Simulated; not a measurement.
**The series with 81 electrons, Tl to Am¹⁴⁺**

An exercise on one series of results from a longer session: the logs are not shown, and one member is left open.

The numbers are computed with a radial shooting solver on a logarithmic mesh, Libxc functionals (Dirac Kohn-Sham, BLYP, spin-unpolarised, spherical densities, point nucleus; open shells fill j = l - 1/2 first), except any that are marked as measured or tabulated.

## The atom as given

```
electrons     : 81
ions          : Tl, Pb⁺, Bi²⁺, Po³⁺, At⁴⁺, Rn⁵⁺, Fr⁶⁺, Ra⁷⁺, Ac⁸⁺, Th⁹⁺, Pa¹⁰⁺, U¹¹⁺, Np¹²⁺, Pu¹³⁺, Am¹⁴⁺
configuration : [Hg] 6p1
```

The first run:

Settings of this run:

```text
Z 81
configuration [Hg] 6p1
relativity Dirac
functional b88,lyp
spin unpolarised
j_filling energy
nucleus point
c 137.035999084
```

The run is started by

```
> python run_ks.py task.json out
```

This one command runs every case of the session in turn.

Steps of the session up to this table: Tl; Pb⁺; Bi²⁺; Po³⁺; At⁴⁺; Rn⁵⁺; Fr⁶⁺; Ra⁷⁺; Ac⁸⁺; Th⁹⁺; Pa¹⁰⁺; U¹¹⁺; Np¹²⁺; Pu¹³⁺; Am¹⁴⁺.

One table of the session follows, with a row left open; its other results are not shown here.

```
  ion  E (hartree)  ε(5d3/2) (eV)  ε(5d5/2) (eV)  ε(6s1/2) (eV)  ε(6p1/2) (eV)
   Tl  -20289.9523        -16.056        -13.863         -9.056         -2.814
  Pb⁺  -20929.4528        -29.654        -27.064        -18.784        -10.928
 Bi²⁺  -21581.7763        -45.538        -42.516        -30.259        -20.900
 Po³⁺  -22247.0509        -63.309        -59.819        -43.172        -32.367
 At⁴⁺  -22925.4226        -82.775        -78.783        -57.387        -45.171
 Rn⁵⁺  -23617.0506        -103.82        -99.288        -72.824        -59.217
 Fr⁶⁺  -24322.1065        -126.37        -121.26        -89.431        -74.447
 Ra⁷⁺  -25040.7737        -150.35        -144.62        -107.17        -90.818
 Ac⁸⁺  -25773.2470        -175.73        -169.35        -126.02        -108.30
 Th⁹⁺  -26519.7333        -202.48        -195.39        -145.96        -126.87
Pa¹⁰⁺  -27280.4517        -230.56        -222.73        -166.97        -146.52
 U¹¹⁺  -28055.6343        -259.96        -251.33        -189.05        -167.24
Np¹²⁺            ?              ?              ?              ?              ?
Pu¹³⁺  -29650.3884        -322.62        -312.27        -236.40        -211.82
Am¹⁴⁺  -30470.4956        -355.87        -344.57        -261.66        -235.70
```

Estimate the missing values for Np¹²⁺.

As computed: E (hartree): -28845.5265; ε(5d3/2) (eV): -290.65; ε(5d5/2) (eV): -281.18; ε(6s1/2) (eV): -212.19; ε(6p1/2) (eV): -189.00. In the column «E (hartree)» it lies between Pu¹³⁺ (-29650.3884) and U¹¹⁺ (-28055.6343).

The configuration is held, so it need not be the ground state of every ion.

Timing: 15 timed runs behind this took 0.18 to 2.8 s of wall time each (median 0.19 s), on one thread of Arm Neoverse V2. The hosts were shared, so the times are rough.
